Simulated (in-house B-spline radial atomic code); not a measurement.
# Cm¹³⁺: binding energies from hole states, part 2 of 2

How tightly is each shell of Cm¹³⁺ bound, and how much do the other electrons relax when one leaves?

Calculated with an in-house B-spline radial atomic code; Dirac-Coulomb Hartree-Fock. How tightly is each shell of Cm¹³⁺ bound, and how much do the other electrons relax when one leaves? The steps go on from the part before.

**6. The 3s hole**

The run's settings:

```ini
Z = 96
electrons = 82.0
configuration = 1s2 2s2 2p6 3s1 3p6 3d10 4s2 4p6 4d10 4f14 5s2 5p6 5d10 5f1 6s2 6p2
hamiltonian = dirac
method = hf
spin_polarised = False
nucleus = fermi
rms_radius = 5.815319278795736
mass_number = 247
atomic_mass = 247.070352678
speed_of_light = 137.035999084
```

Results of the run:

```text
status: converged
scf [iteration, energy, orbital gradient]:
  - [1, -30998.9195099, 2.3]
  - [2, -31030.8157775, 0.687]
  - [3, -31036.2256547, 0.204]
  - [4, -31036.63241, 0.0679]
  - [5, -31036.6688563, 0.0202]
  - [6, -31036.6744116, 0.00673]
  - [7, -31036.6745335, 0.000263]
  - [8, -31036.6745338, 1.41e-05]
  - [9, -31036.6745338, 6.25e-07]
energy [hartree]: {"total": -31036.6745338, "kinetic": 38792.3129647, "nuclear": -79981.6213925, "coulomb": 10632.8616199, "exact_exchange": -480.22772579}
breit [hartree]: {"gaunt": 48.57749, "retardation": -5.098124, "frequency_dependence": -1.249633}
qed [hartree]: {"self_energy": 40.28956, "uehling": -10.74209, "wichmann_kroll": 0.599787}
recoil [hartree]: 0.03814506
total_with_corrections [hartree]: -30964.2594041
orbitals [hartree, bohr; first row names the columns]:
  - ["name", "occ", "eps", "<r>"]
  - ["1s1/2", 2.0, -4763.3906, 0.012807]
  - ["2s1/2", 2.0, -922.55731, 0.052892]
  - ["2p1/2", 2.0, -890.96569, 0.042581]
  - ["2p3/2", 4.0, -716.3652, 0.053321]
  - ["3s1/2", 1.0, -248.79069, 0.13787]
  - ["3p1/2", 2.0, -233.63395, 0.12889]
  - ["3p3/2", 4.0, -192.32224, 0.14802]
  - ["3d3/2", 4.0, -170.24722, 0.12732]
  - ["3d5/2", 6.0, -162.10545, 0.13289]
  - ["4s1/2", 2.0, -74.278908, 0.29621]
  - ["4p1/2", 2.0, -67.674983, 0.29379]
  - ["4p3/2", 4.0, -56.378217, 0.32936]
  - ["4d3/2", 4.0, -45.796857, 0.32342]
  - ["4d5/2", 6.0, -43.7208, 0.33393]
  - ["4f5/2", 6.0, -29.731852, 0.31719]
  - ["4f7/2", 8.0, -29.161575, 0.32225]
  - ["5s1/2", 2.0, -24.728488, 0.60429]
  - ["5p1/2", 2.0, -21.891479, 0.62292]
  - ["5p3/2", 4.0, -18.956837, 0.69088]
  - ["5d3/2", 4.0, -14.551192, 0.74229]
  - ["5d5/2", 6.0, -14.076598, 0.76425]
  - ["5f5/2", 0.42857, -9.322859, 0.89299]
  - ["5f7/2", 0.57143, -9.2403533, 0.90391]
  - ["6s1/2", 2.0, -10.319634, 1.1631]
  - ["6p1/2", 0.66667, -9.3170743, 1.2229]
  - ["6p3/2", 1.3333, -8.4816324, 1.335]
sum_r [bohr^k]: {"-1": 833.3451, "1": 31.59333, "2": 22.09208}
energy_minus_base [hartree]: 243.388837
energy_minus_base_with_corrections [hartree]: 242.42644
```

It took 2.3 s on 1 thread, shared host.

**7. The 3p1/2 hole**

The settings differ from step 6 so:

```diff
@@ -2,3 +2,3 @@
 electrons = 82.0
-configuration = 1s2 2s2 2p6 3s1 3p6 3d10 4s2 4p6 4d10 4f14 5s2 5p6 5d10 5f1 6s2 6p2
+configuration = 1s2 2s2 2p6 3s2 3p-1 3p+4 3d10 4s2 4p6 4d10 4f14 5s2 5p6 5d10 5f1 6s2 6p2
 hamiltonian = dirac
```

Results of the run:

```text
status: converged
scf [iteration, energy, orbital gradient]:
  - [1, -31013.5425321, 2.3]
  - [2, -31045.4257838, 0.708]
  - [3, -31050.905295, 0.204]
  - [4, -31051.3156249, 0.0678]
  - [5, -31051.3520254, 0.0209]
  - [6, -31051.3576642, 0.00636]
  - [7, -31051.357775, 0.000263]
  - [8, -31051.3577753, 1.42e-05]
  - [9, -31051.3577753, 6e-07]
energy [hartree]: {"total": -31051.3577753, "kinetic": 38814.485218, "nuclear": -80008.8132271, "coulomb": 10623.7877875, "exact_exchange": -480.817553683}
breit [hartree]: {"gaunt": 48.19511, "retardation": -5.064163, "frequency_dependence": -1.259039}
qed [hartree]: {"self_energy": 40.80125, "uehling": -10.8789, "wichmann_kroll": 0.6064689}
recoil [hartree]: 0.03899212
total_with_corrections [hartree]: -30978.9180458
orbitals [hartree, bohr; first row names the columns]:
  - ["name", "occ", "eps", "<r>"]
  - ["1s1/2", 2.0, -4764.4967, 0.012805]
  - ["2s1/2", 2.0, -923.30869, 0.052842]
  - ["2p1/2", 2.0, -891.12039, 0.042615]
  - ["2p3/2", 4.0, -716.89938, 0.053308]
  - ["3s1/2", 2.0, -248.2526, 0.13748]
  - ["3p1/2", 1.0, -234.50723, 0.12927]
  - ["3p3/2", 4.0, -192.83077, 0.1479]
  - ["3d3/2", 4.0, -170.05293, 0.12726]
  - ["3d5/2", 6.0, -162.37454, 0.13281]
  - ["4s1/2", 2.0, -74.386529, 0.29625]
  - ["4p1/2", 2.0, -67.587286, 0.29361]
  - ["4p3/2", 4.0, -56.421326, 0.32921]
  - ["4d3/2", 4.0, -45.800723, 0.32335]
  - ["4d5/2", 6.0, -43.743775, 0.33379]
  - ["4f5/2", 6.0, -29.699396, 0.31737]
  - ["4f7/2", 8.0, -29.175792, 0.32203]
  - ["5s1/2", 2.0, -24.750725, 0.60394]
  - ["5p1/2", 2.0, -21.872527, 0.62319]
  - ["5p3/2", 4.0, -18.965397, 0.69062]
  - ["5d3/2", 4.0, -14.551457, 0.74223]
  - ["5d5/2", 6.0, -14.080499, 0.76402]
  - ["5f5/2", 0.42857, -9.3172569, 0.89348]
  - ["5f7/2", 0.57143, -9.2419296, 0.90364]
  - ["6s1/2", 2.0, -10.325828, 1.1624]
  - ["6p1/2", 0.66667, -9.3122047, 1.2235]
  - ["6p3/2", 1.3333, -8.4839499, 1.3346]
sum_r [bohr^k]: {"-1": 833.6314, "1": 31.5937, "2": 22.08379}
energy_minus_base [hartree]: 228.705596
energy_minus_base_with_corrections [hartree]: 227.767799
```

Run time: 2.3 s. Hardware: 1 thread, shared host.

**8. The 3p3/2 hole**

The run's settings:

```ini
Z = 96
electrons = 82.0
configuration = 1s2 2s2 2p6 3s2 3p-2 3p+3 3d10 4s2 4p6 4d10 4f14 5s2 5p6 5d10 5f1 6s2 6p2
hamiltonian = dirac
method = hf
spin_polarised = False
nucleus = fermi
rms_radius = 5.815319278795736
mass_number = 247
atomic_mass = 247.070352678
speed_of_light = 137.035999084
```

Results of the run:

```text
status: converged
scf [iteration, energy, orbital gradient]:
  - [1, -31054.5834373, 2.3]
  - [2, -31086.4422264, 0.728]
  - [3, -31091.7838342, 0.204]
  - [4, -31092.1871033, 0.0677]
  - [5, -31092.2234517, 0.0205]
  - [6, -31092.228947, 0.00627]
  - [7, -31092.2290724, 0.000261]
  - [8, -31092.2290726, 1.42e-05]
  - [9, -31092.2290726, 6.3e-07]
energy [hartree]: {"total": -31092.2290726, "kinetic": 38976.2416197, "nuclear": -80226.5040638, "coulomb": 10640.4451473, "exact_exchange": -482.411775861}
breit [hartree]: {"gaunt": 48.5764, "retardation": -5.063605, "frequency_dependence": -1.183096}
qed [hartree]: {"self_energy": 40.8185, "uehling": -10.91021, "wichmann_kroll": 0.6085147}
recoil [hartree]: 0.0386832
total_with_corrections [hartree]: -31019.3438843
orbitals [hartree, bohr; first row names the columns]:
  - ["name", "occ", "eps", "<r>"]
  - ["1s1/2", 2.0, -4762.8434, 0.012806]
  - ["2s1/2", 2.0, -922.50733, 0.052859]
  - ["2p1/2", 2.0, -890.71014, 0.042582]
  - ["2p3/2", 4.0, -715.95549, 0.053367]
  - ["3s1/2", 2.0, -247.95165, 0.13753]
  - ["3p1/2", 2.0, -233.83889, 0.12892]
  - ["3p3/2", 3.0, -192.64981, 0.14853]
  - ["3d3/2", 4.0, -170.13897, 0.12739]
  - ["3d5/2", 6.0, -161.81534, 0.13293]
  - ["4s1/2", 2.0, -74.344461, 0.29642]
  - ["4p1/2", 2.0, -67.669123, 0.29385]
  - ["4p3/2", 4.0, -56.337344, 0.32911]
  - ["4d3/2", 4.0, -45.782499, 0.32353]
  - ["4d5/2", 6.0, -43.697273, 0.33411]
  - ["4f5/2", 6.0, -29.732146, 0.31729]
  - ["4f7/2", 8.0, -29.133339, 0.32259]
  - ["5s1/2", 2.0, -24.743382, 0.60413]
  - ["5p1/2", 2.0, -21.890804, 0.62297]
  - ["5p3/2", 4.0, -18.948069, 0.6911]
  - ["5d3/2", 4.0, -14.548588, 0.74244]
  - ["5d5/2", 6.0, -14.071859, 0.7645]
  - ["5f5/2", 0.42857, -9.3228305, 0.89305]
  - ["5f7/2", 0.57143, -9.2362069, 0.9044]
  - ["6s1/2", 2.0, -10.323954, 1.1626]
  - ["6p1/2", 0.66667, -9.3167557, 1.223]
  - ["6p3/2", 1.3333, -8.4789217, 1.3354]
sum_r [bohr^k]: {"-1": 835.8995, "1": 31.59189, "2": 22.09744}
energy_minus_base [hartree]: 187.834299
energy_minus_base_with_corrections [hartree]: 187.34196
```

Wall time 2.3 s (1 thread, shared host).

**9. The 3d3/2 hole**

The run's settings:

```ini
Z = 96
electrons = 82.0
configuration = 1s2 2s2 2p6 3s2 3p6 3d-3 3d+6 4s2 4p6 4d10 4f14 5s2 5p6 5d10 5f1 6s2 6p2
hamiltonian = dirac
method = hf
spin_polarised = False
nucleus = fermi
rms_radius = 5.815319278795736
mass_number = 247
atomic_mass = 247.070352678
speed_of_light = 137.035999084
```

Results of the run:

```text
status: converged
scf [iteration, energy, orbital gradient]:
  - [1, -31077.3009628, 2.3]
  - [2, -31109.2104322, 0.689]
  - [3, -31114.6951324, 0.204]
  - [4, -31115.1057962, 0.0678]
  - [5, -31115.1421401, 0.0203]
  - [6, -31115.1478026, 0.00515]
  - [7, -31115.147902, 0.000262]
  - [8, -31115.1479022, 1.49e-05]
  - [9, -31115.1479022, 5.6e-07]
energy [hartree]: {"total": -31115.1479022, "kinetic": 39002.8503077, "nuclear": -80262.5105599, "coulomb": 10627.6393246, "exact_exchange": -483.126974664}
breit [hartree]: {"gaunt": 48.72373, "retardation": -5.110478, "frequency_dependence": -1.241304}
qed [hartree]: {"self_energy": 40.91777, "uehling": -10.91113, "wichmann_kroll": 0.6086407}
recoil [hartree]: 0.0389408
total_with_corrections [hartree]: -31042.121735
orbitals [hartree, bohr; first row names the columns]:
  - ["name", "occ", "eps", "<r>"]
  - ["1s1/2", 2.0, -4762.7385, 0.012807]
  - ["2s1/2", 2.0, -923.169, 0.05286]
  - ["2p1/2", 2.0, -891.01133, 0.042579]
  - ["2p3/2", 4.0, -716.7937, 0.053328]
  - ["3s1/2", 2.0, -248.65262, 0.13743]
  - ["3p1/2", 2.0, -233.83705, 0.12887]
  - ["3p3/2", 4.0, -192.91753, 0.14787]
  - ["3d3/2", 3.0, -170.57047, 0.12793]
  - ["3d5/2", 6.0, -162.50787, 0.13275]
  - ["4s1/2", 2.0, -74.407147, 0.29622]
  - ["4p1/2", 2.0, -67.684387, 0.29374]
  - ["4p3/2", 4.0, -56.425929, 0.3292]
  - ["4d3/2", 4.0, -45.76379, 0.32294]
  - ["4d5/2", 6.0, -43.762615, 0.3337]
  - ["4f5/2", 6.0, -29.660337, 0.31765]
  - ["4f7/2", 8.0, -29.181096, 0.32196]
  - ["5s1/2", 2.0, -24.75456, 0.60388]
  - ["5p1/2", 2.0, -21.892041, 0.62285]
  - ["5p3/2", 4.0, -18.965719, 0.6906]
  - ["5d3/2", 4.0, -14.544145, 0.74245]
  - ["5d5/2", 6.0, -14.084098, 0.76385]
  - ["5f5/2", 0.42857, -9.3115124, 0.89404]
  - ["5f7/2", 0.57143, -9.2425271, 0.90353]
  - ["6s1/2", 2.0, -10.326856, 1.1623]
  - ["6p1/2", 0.66667, -9.3173553, 1.2229]
  - ["6p3/2", 1.3333, -8.4840163, 1.3346]
sum_r [bohr^k]: {"-1": 836.2745, "1": 31.59406, "2": 22.08192}
energy_minus_base [hartree]: 164.915469
energy_minus_base_with_corrections [hartree]: 164.564109
```

Run time: 2.3 s. Hardware: 1 thread, shared host.

**10. Results**

This closing draws on all 2 parts.

| hole | ΔSCF (eV) | with Breit, QED, recoil (eV) | −ε of the parent (eV) | −ε less ΔSCF (eV) |
| --- | --- | --- | --- | --- |
| 1s | 129334.3 | 128478.2 | 129436.6 | 102.36 |
| 2s | 24903.4 | 24781.8 | 24962.1 | 58.66 |
| 2p1/2 | 24023.9 | 23901.7 | 24088.7 | 64.86 |
| 2p3/2 | 19287.0 | 19219.7 | 19344.8 | 57.85 |
| 3s | 6622.95 | 6596.76 | 6653.69 | 30.74 |
| 3p1/2 | 6223.40 | 6197.88 | 6255.86 | 32.47 |
| 3p3/2 | 5111.23 | 5097.83 | 5139.90 | 28.66 |
| 3d3/2 | 4487.58 | 4478.02 | 4520.10 | 32.52 |

**Reading.** Koopmans' values overshoot, as they freeze the orbitals; relaxation lowers the cost by 102.4 eV for 1s and 32.52 eV for 3d3/2. The spin-orbit splitting of the 2p hole is 4681.98 eV with those corrections. Two partly filled shells share a symmetry and can mix in the average, which may lower the energy, in these hole states: 2p1/2; 2p3/2; 3p1/2; 3p3/2. Values are for the free ion, measured from the vacuum level.
